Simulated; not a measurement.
# C2H8Si2: a spread of methods and bases

How do the results and run time of C2H8Si2 respond when the settings are drawn wide?

Computed with an electronic-structure code, Gaussian basis. Level: the settings change from run to run.

## (1) The molecule

An earlier PBE0-D4 in a triple-zeta def2 set relaxation fixed the geometry.

SMILES `C1C[SiH2][SiH2]1`, 12 atoms, charge 0, spin multiplicity 1.

Atoms are counted from 1 here; the program's logs count them from 0.

Bond lengths: C1–C2 1.553 Å, C1–Si4 1.907 Å, C1–H5 1.095 Å, C1–H6 1.092 Å, C2–Si3 1.907 Å, C2–H7 1.095 Å, C2–H8 1.092 Å, Si3–Si4 2.326 Å, Si3–H9 1.489 Å, Si3–H10 1.490 Å, Si4–H11 1.489 Å, Si4–H12 1.490 Å. Angles: C2–C1–Si4 98.5°, C2–C1–H5 110.0°, C2–C1–H6 114.4°, Si4–C1–H5 108.2°, Si4–C1–H6 118.0°, H5–C1–H6 107.4°, C1–C2–Si3 98.5°, C1–C2–H7 110.0°, C1–C2–H8 114.4°, Si3–C2–H7 108.2°, Si3–C2–H8 118.0°, H7–C2–H8 107.4°, C2–Si3–Si4 76.2°, C2–Si3–H9 118.0°, C2–Si3–H10 111.6°, Si4–Si3–H9 125.6°, Si4–Si3–H10 113.4°, H9–Si3–H10 108.6° and more.

Coordinates:

```
C    -0.88589    0.47340   -0.62751
C    -0.16997    0.97818    0.65455
Si    1.35575   -0.16480    0.59488
Si   -0.25777   -1.32740   -0.61127
H    -0.47087    0.97198   -1.50934
H    -1.96535    0.63927   -0.63651
H    -0.75830    0.71650    1.53991
H    -0.00108    2.05687    0.68199
H     1.95431   -0.60085    1.88631
H     2.43491    0.40633   -0.25963
H    -0.04227   -2.00539   -1.91897
H    -1.11647   -2.19908    0.23951
```

## (2) wB97/aug-cc-pVDZ

Options: high accuracy.

Contents of in.yaml:

```yaml
crystal:
  periodic: [false, false, false]
  atoms:
    - {symbol: C, position_ang: [-0.885889, 0.473397, -0.627506]}
    - {symbol: C, position_ang: [-0.169972, 0.978184, 0.654547]}
    - {symbol: Si, position_ang: [1.355751, -0.164802, 0.594877]}
    - {symbol: Si, position_ang: [-0.257772, -1.327405, -0.611269]}
    - {symbol: H, position_ang: [-0.470871, 0.971977, -1.509345]}
    - {symbol: H, position_ang: [-1.965353, 0.639269, -0.636509]}
    - {symbol: H, position_ang: [-0.758299, 0.716502, 1.539905]}
    - {symbol: H, position_ang: [-0.001076, 2.056867, 0.681986]}
    - {symbol: H, position_ang: [1.954308, -0.600847, 1.886311]}
    - {symbol: H, position_ang: [2.434908, 0.406328, -0.259633]}
    - {symbol: H, position_ang: [-0.042268, -2.005394, -1.918971]}
    - {symbol: H, position_ang: [-1.116466, -2.199078, 0.239506]}
basis:
  gaussian: {orbitals: aug-cc-pVDZ}
hamiltonian: {xc: {name: wB97}}
accuracy: high
output: {forces: true}
```

On the command line:

```console
> dft run in.yaml --threads 4 --pin off --events-out ev --progress --plain --max-ram 10444MiB
```

What it wrote:

```text
Functional definition: wB97
  name "wB97"
  cite "Chai & Head-Gordon, J. Chem. Phys. 128, 084106 (2008) doi:10.1063/1.2834918"
  cite "Becke, J. Chem. Phys. 107, 8554 (1997) doi:10.1063/1.475007"
  parameter omega = 0.4/bohr
  parameter cx1 = 1.13116
  parameter cx2 = -2.74915
  parameter cx3 = 12.0900
  parameter cx4 = -5.71642
  parameter css1 = -2.55352
  parameter css2 = 11.8926
  parameter css3 = -26.9452
  parameter css4 = 17.0927
  parameter cos1 = 3.99051
  parameter cos2 = -17.0066
  parameter cos3 = 1.07292
  parameter cos4 = 8.88211
  # The coefficients of nought are those of the uniform gas.
  exchange = spin_sum(e_x_unif_sr(omega)*poly(b97_u_x, 1, cx1, cx2, cx3, cx4)) + exact_x_lr(omega)
  correlation = spin_sum(e_c_pw_same_spin*poly(b97_u_same, 1, css1, css2, css3, css4))
      + integral(e_c_pw_opposite_spin*poly(b97_u_opposite, 1, cos1, cos2, cos3, cos4))
3380 factors; integrals over basis functions are off by at most 3.4e-9 eV
1011 factors; integrals over basis functions are off by at most 2.2e-9 eV
mean field evaluation 1: about -17953.3763 eV, gradient 4.3e1 eV
mean field evaluation 2: about -17955.0319 eV, gradient 3.5e1 eV
mean field evaluation 4: about -17958.2040 eV, gradient 3.5e-1 eV
mean field evaluation 8: about -17958.2037 eV, gradient 2.8e-2 eV
mean field evaluation 16: about -17958.2037 eV, gradient 9.1e-6 eV
mean field -17958.20370407 eV, -659.9518136168 hartree, gradient 4.0e-8 eV, S^2 0.000000; 0 other end points of the search recorded, 0 dependent functions left out
the calculation of the forces begins
reference -17958.20369951 eV, -659.9518134492 hartree; 24, 24 occupied and 148, 148 virtual orbitals, 3380 factors
Total energy: -17958.20369951 eV, -659.9518134492 hartree
Atom 0 at    -0.885889     0.473397    -0.627506 Å, force    -0.033884    -0.029674     0.023258 eV/Å
Atom 1 at    -0.169972     0.978184     0.654547 Å, force     0.038374     0.023811    -0.023321 eV/Å
Atom 2 at     1.355751    -0.164802     0.594877 Å, force     0.049983    -0.153914    -0.023525 eV/Å
Atom 3 at    -0.257772    -1.327405    -0.611269 Å, force     0.131764    -0.094966     0.020118 eV/Å
Atom 4 at    -0.470871     0.971977    -1.509345 Å, force     0.105554     0.138309    -0.192570 eV/Å
Atom 5 at    -1.965353     0.639269    -0.636509 Å, force    -0.256502     0.053876     0.011718 eV/Å
Atom 6 at    -0.758299     0.716502     1.539905 Å, force    -0.161065    -0.062422     0.193636 eV/Å
Atom 7 at    -0.001076     2.056867     0.681986 Å, force     0.026168     0.260991    -0.007044 eV/Å
Atom 8 at     1.954308    -0.600847     1.886311 Å, force     0.047339    -0.056934     0.133972 eV/Å
Atom 9 at     2.434908     0.406328    -0.259633 Å, force     0.110367     0.067544    -0.113090 eV/Å
Atom 10 at    -0.042268    -2.005394    -1.918971 Å, force     0.038208    -0.059600    -0.135741 eV/Å
Atom 11 at    -1.116466    -2.199078     0.239506 Å, force    -0.096308    -0.087021     0.112590 eV/Å
Dipole moment:    -0.073940     0.101151     0.001401 e Å
```

It took 25 s on 4 threads of AMD EPYC 7R13, shared host; peak memory 1.3 GiB.

Largest force 0.262 eV/Å, dipole 0.60 D.

## (3) B97/cc-pVDZ

Set apart from the defaults: a grid of angular degree 47, high accuracy.

in.yaml, as its differences from that of step 2:

```diff
@@ -16,5 +16,4 @@
 basis:
-  gaussian: {orbitals: aug-cc-pVDZ}
-hamiltonian: {xc: {name: wB97}}
+  gaussian: {orbitals: cc-pVDZ, final_grid: {core_spheres: 20, valence_spheres: 16, degree: 47}}
+hamiltonian: {xc: {name: B97}}
 accuracy: high
-output: {forces: true}
```

Same command.

What it wrote:

```text
Functional definition: B97
  name "B97"
  cite "Becke, J. Chem. Phys. 107, 8554 (1997) doi:10.1063/1.475007"
  parameter cx = 0.1943
  parameter cx0 = 0.8094
  parameter cx1 = 0.5073
  parameter cx2 = 0.7481
  parameter css0 = 0.1737
  parameter css1 = 2.3487
  parameter css2 = -2.4868
  parameter cos0 = 0.9454
  parameter cos1 = 0.7471
  parameter cos2 = -4.5961
  exchange = spin_sum(e_x_unif_s*poly(b97_u_x, cx0, cx1, cx2)) + cx*exact_x
  correlation = spin_sum(e_c_pw_same_spin*poly(b97_u_same, css0, css1, css2))
      + integral(e_c_pw_opposite_spin*poly(b97_u_opposite, cos0, cos1, cos2))
2531 factors; integrals over basis functions are off by at most 3.7e-9 eV
mean field evaluation 1: about -17949.4989 eV, gradient 5.0e1 eV
mean field evaluation 2: about -17940.6587 eV, gradient 7.4e1 eV
mean field evaluation 4: about -17956.0337 eV, gradient 1.1e0 eV
mean field evaluation 8: about -17956.1971 eV, gradient 1.3e-2 eV
mean field evaluation 16: about -17956.1971 eV, gradient 5.8e-6 eV
mean field -17956.19714665 eV, -659.8780739917 hartree, gradient 6.0e-8 eV, S^2 0.000000; 0 other end points of the search recorded, 0 dependent functions left out
reference -17956.19714904 eV, -659.8780740795 hartree; 24, 24 occupied and 80, 80 virtual orbitals, 2531 factors
Total energy: -17956.19714904 eV, -659.8780740795 hartree
```

It took 3.6 s on 4 threads of AMD EPYC 7R13, shared host.

## (4) B97/cc-pVDZ

in.yaml, as its differences from that of step 3:

```diff
@@ -16,4 +16,4 @@
 basis:
-  gaussian: {orbitals: cc-pVDZ, final_grid: {core_spheres: 20, valence_spheres: 16, degree: 47}}
+  gaussian: {orbitals: cc-pVDZ}
 hamiltonian: {xc: {name: B97}}
-accuracy: high
+output: {forces: true}
```

The command is unchanged.

What it wrote:

```text
Functional definition: B97
  name "B97"
  cite "Becke, J. Chem. Phys. 107, 8554 (1997) doi:10.1063/1.475007"
  parameter cx = 0.1943
  parameter cx0 = 0.8094
  parameter cx1 = 0.5073
  parameter cx2 = 0.7481
  parameter css0 = 0.1737
  parameter css1 = 2.3487
  parameter css2 = -2.4868
  parameter cos0 = 0.9454
  parameter cos1 = 0.7471
  parameter cos2 = -4.5961
  exchange = spin_sum(e_x_unif_s*poly(b97_u_x, cx0, cx1, cx2)) + cx*exact_x
  correlation = spin_sum(e_c_pw_same_spin*poly(b97_u_same, css0, css1, css2))
      + integral(e_c_pw_opposite_spin*poly(b97_u_opposite, cos0, cos1, cos2))
972 factors; integrals over basis functions are off by at most 1.3e-3 eV
mean field evaluation 1: about -17949.5038 eV, gradient 5.0e1 eV
mean field evaluation 2: about -17940.6647 eV, gradient 7.4e1 eV
mean field evaluation 4: about -17956.0379 eV, gradient 1.1e0 eV
mean field evaluation 8: about -17956.1972 eV, gradient 1.3e-2 eV
mean field -17956.19717251 eV, -659.8780749420 hartree, gradient 4.1e-5 eV, S^2 0.000000; 0 other end points of the search recorded, 0 dependent functions left out
the calculation of the forces begins
reference -17956.19719811 eV, -659.8780758831 hartree; 24, 24 occupied and 80, 80 virtual orbitals, 972 factors
Total energy: -17956.19719811 eV, -659.8780758831 hartree
Atom 0 at    -0.885889     0.473397    -0.627506 Å, force    -0.121320     0.031396    -0.013708 eV/Å
Atom 1 at    -0.169972     0.978184     0.654547 Å, force     0.007170     0.124903     0.016022 eV/Å
Atom 2 at     1.355751    -0.164802     0.594877 Å, force     0.352425    -0.134435     0.118593 eV/Å
Atom 3 at    -0.257772    -1.327405    -0.611269 Å, force     0.019610    -0.374537    -0.125814 eV/Å
Atom 4 at    -0.470871     0.971977    -1.509345 Å, force     0.127105     0.173113    -0.313512 eV/Å
Atom 5 at    -1.965353     0.639269    -0.636509 Å, force    -0.394613     0.068298    -0.021441 eV/Å
Atom 6 at    -0.758299     0.716502     1.539905 Å, force    -0.199043    -0.074765     0.314911 eV/Å
Atom 7 at    -0.001076     2.056867     0.681986 Å, force     0.054714     0.396321     0.028328 eV/Å
Atom 8 at     1.954308    -0.600847     1.886311 Å, force     0.085203    -0.066243     0.184855 eV/Å
Atom 9 at     2.434908     0.406328    -0.259633 Å, force     0.153441     0.078417    -0.121020 eV/Å
Atom 10 at    -0.042268    -2.005394    -1.918971 Å, force     0.034867    -0.097554    -0.187344 eV/Å
Atom 11 at    -1.116466    -2.199078     0.239506 Å, force    -0.119562    -0.124914     0.120131 eV/Å
Dipole moment:    -0.085841     0.117412     0.001655 e Å
```

Run time: 3.6 s. Hardware: 4 threads of AMD EPYC 7R13, shared host.

Largest force 0.401 eV/Å, dipole 0.70 D.

## (5) PBE-QIDH/def2-TZVPD

This run has charge +1, multiplicity 2, atoms shaken by 0.15 Å, relativity set to scalar, high accuracy.

Contents of in.yaml:

```yaml
crystal:
  periodic: [false, false, false]
  atoms:
    - {symbol: C, position_ang: [-0.906522, 0.631338, -0.452576]}
    - {symbol: C, position_ang: [-0.125694, 0.912676, 0.779935]}
    - {symbol: Si, position_ang: [1.308537, -0.318937, 0.296363]}
    - {symbol: Si, position_ang: [-0.239762, -1.466327, -0.720750]}
    - {symbol: H, position_ang: [-0.468899, 0.900643, -1.507352]}
    - {symbol: H, position_ang: [-2.059590, 0.581662, -0.819435]}
    - {symbol: H, position_ang: [-0.995611, 0.948276, 1.141414]}
    - {symbol: H, position_ang: [-0.143642, 1.751353, 0.532113]}
    - {symbol: H, position_ang: [1.977981, -0.905610, 1.915842]}
    - {symbol: H, position_ang: [2.412399, 0.340379, -0.388996]}
    - {symbol: H, position_ang: [0.265517, -2.158621, -1.984479]}
    - {symbol: H, position_ang: [-1.184362, -2.174995, 0.459795]}
basis:
  gaussian: {orbitals: def2-TZVPD}
total_charge: 1
magnetization: {spin_polarized: true, initial_magnetization: 1}
hamiltonian: {xc: {name: PBE-QIDH}, pseudopotentials: {relativity: scalar}}
accuracy: high
```

The command is unchanged.

What it wrote:

```text
Functional definition: PBE-QIDH
  name "PBE-QIDH"
  cite "Brémond, Sancho-García, Pérez-Jiménez & Adamo, J. Chem. Phys. 141, 031101 (2014) doi:10.1063/1.4890314"
  cite "Perdew, Burke & Ernzerhof, Phys. Rev. Lett. 77, 3865 (1996) doi:10.1103/PhysRevLett.77.3865"
  parameter a = 3^(-1/3)
  parameter c = 1/3
  exchange = (1 - a)*pbe_x + a*exact_x
  correlation = (1 - c)*pbe_c + c*(mp2_os + mp2_ss)
3952 factors; integrals over basis functions are off by at most 3.8e-9 eV
mean field evaluation 1: about -17942.7261 eV, gradient 4.7e1 eV
mean field evaluation 2: about -17942.8060 eV, gradient 4.7e1 eV
mean field evaluation 4: about -17954.9208 eV, gradient 3.8e0 eV
mean field evaluation 8: about -17955.2184 eV, gradient 1.1e0 eV
mean field evaluation 16: about -17955.3056 eV, gradient 4.6e-2 eV
mean field evaluation 32: about -17955.3058 eV, gradient 1.5e-5 eV
mean field -17955.30575394 eV, -659.8453159141 hartree, gradient 6.9e-8 eV, S^2 0.776205; 0 other end points of the search recorded, 0 dependent functions left out
12 core orbitals not correlated: weight in the atoms' cores, before any rotation towards them, 1.000 or more for the frozen orbitals, at most 0.000 for the correlated occupied ones
reference -17955.30575564 eV, -659.8453159765 hartree; 12, 11 occupied and 208, 209 virtual orbitals, 3952 factors
second order -17.29789691 eV of doubles, -0.00000000 eV of singles
Total energy: -17961.07172128 eV, -660.0572113053 hartree
Relativity: scalar
```

Wall time 33 s (4 threads of AMD EPYC 7R13, shared host); peak memory 1.9 GiB.

⟨S²⟩ 0.776.

## (6) PBE0-DH/def2-TZVPD

Set apart from the defaults: a grid of angular degree 23, relativity set to none.

Contents of in.yaml:

```yaml
crystal:
  periodic: [false, false, false]
  atoms:
    - {symbol: C, position_ang: [-0.885889, 0.473397, -0.627506]}
    - {symbol: C, position_ang: [-0.169972, 0.978184, 0.654547]}
    - {symbol: Si, position_ang: [1.355751, -0.164802, 0.594877]}
    - {symbol: Si, position_ang: [-0.257772, -1.327405, -0.611269]}
    - {symbol: H, position_ang: [-0.470871, 0.971977, -1.509345]}
    - {symbol: H, position_ang: [-1.965353, 0.639269, -0.636509]}
    - {symbol: H, position_ang: [-0.758299, 0.716502, 1.539905]}
    - {symbol: H, position_ang: [-0.001076, 2.056867, 0.681986]}
    - {symbol: H, position_ang: [1.954308, -0.600847, 1.886311]}
    - {symbol: H, position_ang: [2.434908, 0.406328, -0.259633]}
    - {symbol: H, position_ang: [-0.042268, -2.005394, -1.918971]}
    - {symbol: H, position_ang: [-1.116466, -2.199078, 0.239506]}
basis:
  gaussian: {orbitals: def2-TZVPD, final_grid: {core_spheres: 8, valence_spheres: 7, degree: 23}}
hamiltonian: {xc: {name: PBE0-DH}, pseudopotentials: {relativity: none}}
output: {forces: true}
```

Launched as before.

What it wrote:

```text
Functional definition: PBE0-DH
  name "PBE0-DH"
  cite "Brémond & Adamo, J. Chem. Phys. 135, 024106 (2011) doi:10.1063/1.3604569"
  cite "Perdew, Burke & Ernzerhof, Phys. Rev. Lett. 77, 3865 (1996) doi:10.1103/PhysRevLett.77.3865"
  parameter a = 1/2
  parameter c = 1/8
  exchange = (1 - a)*pbe_x + a*exact_x
  correlation = (1 - c)*pbe_c + c*(mp2_os + mp2_ss)
1595 factors; integrals over basis functions are off by at most 8.7e-4 eV
mean field evaluation 1: about -17942.1659 eV, gradient 4.7e1 eV
mean field evaluation 2: about -17942.3374 eV, gradient 4.7e1 eV
mean field evaluation 4: about -17947.5905 eV, gradient 3.1e0 eV
mean field evaluation 8: about -17947.6215 eV, gradient 9.0e-2 eV
mean field evaluation 16: about -17947.6215 eV, gradient 5.1e-5 eV
mean field -17947.62149475 eV, -659.5629245974 hartree, gradient 7.1e-6 eV, S^2 0.000000; 0 other end points of the search recorded, 0 dependent functions left out
12 core orbitals not correlated: weight in the atoms' cores, before any rotation towards them, 1.000 or more for the frozen orbitals, at most 0.000 for the correlated occupied ones
reference -17947.62152175 eV, -659.5629255896 hartree; 12, 12 occupied and 208, 208 virtual orbitals, 1595 factors
second order -19.52475043 eV of doubles, -0.00000000 eV of singles
the calculation of the forces begins
Total energy: -17950.06211556 eV, -659.6526157576 hartree
Atom 0 at    -0.885889     0.473397    -0.627506 Å, force    -0.006946    -0.003290    -0.017158 eV/Å
Atom 1 at    -0.169972     0.978184     0.654547 Å, force     0.005602     0.005332     0.017202 eV/Å
Atom 2 at     1.355751    -0.164802     0.594877 Å, force     0.000395     0.039276     0.000876 eV/Å
Atom 3 at    -0.257772    -1.327405    -0.611269 Å, force    -0.037758     0.011242     0.000351 eV/Å
Atom 4 at    -0.470871     0.971977    -1.509345 Å, force    -0.029423    -0.041718     0.083703 eV/Å
Atom 5 at    -1.965353     0.639269    -0.636509 Å, force     0.108083    -0.011218     0.004338 eV/Å
Atom 6 at    -0.758299     0.716502     1.539905 Å, force     0.047469     0.017056    -0.084125 eV/Å
Atom 7 at    -0.001076     2.056867     0.681986 Å, force    -0.022072    -0.106278    -0.006081 eV/Å
Atom 8 at     1.954308    -0.600847     1.886311 Å, force    -0.037750     0.026115    -0.080720 eV/Å
Atom 9 at     2.434908     0.406328    -0.259633 Å, force    -0.065690    -0.032625     0.050099 eV/Å
Atom 10 at    -0.042268    -2.005394    -1.918971 Å, force    -0.012045     0.042566     0.081629 eV/Å
Atom 11 at    -1.116466    -2.199078     0.239506 Å, force     0.050135     0.053543    -0.050116 eV/Å
Dipole moment:    -0.078652     0.107590     0.001500 e Å
```

Wall time 11 s (4 threads of AMD EPYC 7R13, shared host); peak memory 0.84 GiB.

Largest force 0.109 eV/Å, dipole 0.64 D.

## (7) PBE/def2-TZVPP

Set apart from the defaults: charge +1, multiplicity 2, density fitting with cc-pVTZ-jkfit, D3(BJ) with three-body dispersion.

in.yaml, as its differences from that of step 6:

```diff
@@ -16,4 +16,6 @@
 basis:
-  gaussian: {orbitals: def2-TZVPD, final_grid: {core_spheres: 8, valence_spheres: 7, degree: 23}}
-hamiltonian: {xc: {name: PBE0-DH}, pseudopotentials: {relativity: none}}
+  gaussian: {orbitals: def2-TZVPP, fitting: {mean_field: cc-pVTZ-jkfit}}
+total_charge: 1
+magnetization: {spin_polarized: true, initial_magnetization: 1}
+hamiltonian: {xc: {name: PBE}, dispersion: d3bjatm}
 output: {forces: true}
```

Launched as before.

What it wrote:

```text
Functional definition: PBE
  name "PBE"
  cite "Perdew, Burke & Ernzerhof, Phys. Rev. Lett. 77, 3865 (1996) doi:10.1103/PhysRevLett.77.3865"
  parent pbe
  parameter kappa = 0.804
  parameter beta = 0.06672455060314922
  exchange = pbe_x(kappa = kappa, mu = beta*pi^2/3)
  correlation = pbe_c(beta = beta)
640 factors; integrals over basis functions are off by at most 9.9e-1 eV
mean field evaluation 1: about -17917.0252 eV, gradient 6.8e1 eV
mean field evaluation 2: about -17784.4365 eV, gradient 1.4e2 eV
mean field evaluation 4: about -17937.2085 eV, gradient 1.8e1 eV
mean field evaluation 8: about -17939.7548 eV, gradient 3.0e-1 eV
mean field evaluation 16: about -17939.7547 eV, gradient 3.1e-4 eV
mean field evaluation 32: about -17939.3471 eV, gradient 6.3e0 eV
mean field -17939.75467103 eV, -659.2738241580 hartree, gradient 5.5e-6 eV, S^2 0.752194; 5 other end points of the search recorded, 0 dependent functions left out
the calculation of the forces begins
reference -17939.75472011 eV, -659.2738259616 hartree; 24, 23 occupied and 234, 235 virtual orbitals, 640 factors
Total energy: -17940.04325170 eV, -659.2844293020 hartree
Atom 0 at    -0.885889     0.473397    -0.627506 Å, force     0.641236    -0.069115    -0.242166 eV/Å
Atom 1 at    -0.169972     0.978184     0.654547 Å, force    -0.125789    -0.637217     0.230795 eV/Å
Atom 2 at     1.355751    -0.164802     0.594877 Å, force     1.664667     2.723345     1.920905 eV/Å
Atom 3 at    -0.257772    -1.327405    -0.611269 Å, force    -3.127327    -0.724273    -1.889832 eV/Å
Atom 4 at    -0.470871     0.971977    -1.509345 Å, force     0.098038     0.024544    -0.180768 eV/Å
Atom 5 at    -1.965353     0.639269    -0.636509 Å, force    -0.294951    -0.317321     0.053889 eV/Å
Atom 6 at    -0.758299     0.716502     1.539905 Å, force    -0.050356    -0.089857     0.179839 eV/Å
Atom 7 at    -0.001076     2.056867     0.681986 Å, force     0.391518     0.186261    -0.056036 eV/Å
Atom 8 at     1.954308    -0.600847     1.886311 Å, force    -0.156366    -0.600255    -0.038109 eV/Å
Atom 9 at     2.434908     0.406328    -0.259633 Å, force    -0.074248    -0.402479    -0.496180 eV/Å
Atom 10 at    -0.042268    -2.005394    -1.918971 Å, force     0.620260    -0.033082     0.028349 eV/Å
Atom 11 at    -1.116466    -2.199078     0.239506 Å, force     0.413318    -0.060552     0.489315 eV/Å
Dipole moment:     0.069855    -0.095397    -0.001424 e Å
```

Wall time 8 s (4 threads of AMD EPYC 7R13, shared host); peak memory 0.58 GiB.

Largest force 3.725 eV/Å, ⟨S²⟩ 0.752.

## (8) r2SCAN0/def2-TZVPD

Set apart from the defaults: high accuracy.

in.yaml, as its differences from that of step 7:

```diff
@@ -16,6 +16,4 @@
 basis:
-  gaussian: {orbitals: def2-TZVPP, fitting: {mean_field: cc-pVTZ-jkfit}}
-total_charge: 1
-magnetization: {spin_polarized: true, initial_magnetization: 1}
-hamiltonian: {xc: {name: PBE}, dispersion: d3bjatm}
-output: {forces: true}
+  gaussian: {orbitals: def2-TZVPD}
+hamiltonian: {xc: {name: r2SCAN0}}
+accuracy: high
```

The command is unchanged.

What it wrote:

```text
Functional definition: r2SCAN0
  name "r2SCAN0"
  cite "Bursch, Neugebauer, Ehlert & Grimme, J. Chem. Phys. 156, 134105 (2022) doi:10.1063/5.0086040"
  cite "Furness, Kaplan, Ning, Perdew & Sun, J. Phys. Chem. Lett. 11, 8208 (2020) doi:10.1021/acs.jpclett.0c02405"
  cite "Furness, Kaplan, Ning, Perdew & Sun, J. Phys. Chem. Lett. 11, 9248 (2020) doi:10.1021/acs.jpclett.0c03077"
  parent r2scan
  parameter a = 0.25
  parameter k0 = 0.174
  parameter k1 = 0.065
  parameter a1 = 4.9479
  exchange = (1 - a)*r2scan_x(k0 = k0, k1 = k1, a1 = a1) + a*exact_x
  correlation = r2scan_c
3936 factors; integrals over basis functions are off by at most 3.8e-9 eV
mean field evaluation 1: about -17949.6145 eV, gradient 5.6e1 eV
mean field evaluation 2: about -17942.0550 eV, gradient 7.4e1 eV
mean field evaluation 4: about -17957.0824 eV, gradient 1.1e0 eV
mean field evaluation 8: about -17957.2028 eV, gradient 1.4e-1 eV
mean field evaluation 16: about -17957.2029 eV, gradient 1.2e-5 eV
mean field -17957.20291143 eV, -659.9150351656 hartree, gradient 1.9e-8 eV, S^2 0.000000; 0 other end points of the search recorded, 0 dependent functions left out
reference -17957.20291260 eV, -659.9150352086 hartree; 24, 24 occupied and 208, 208 virtual orbitals, 3936 factors
Total energy: -17957.20291260 eV, -659.9150352086 hartree
```

Run time: 19 s. Hardware: 4 threads of AMD EPYC 7R13, shared host; peak memory 1.7 GiB.

(Part 1 of 2 ends here.)
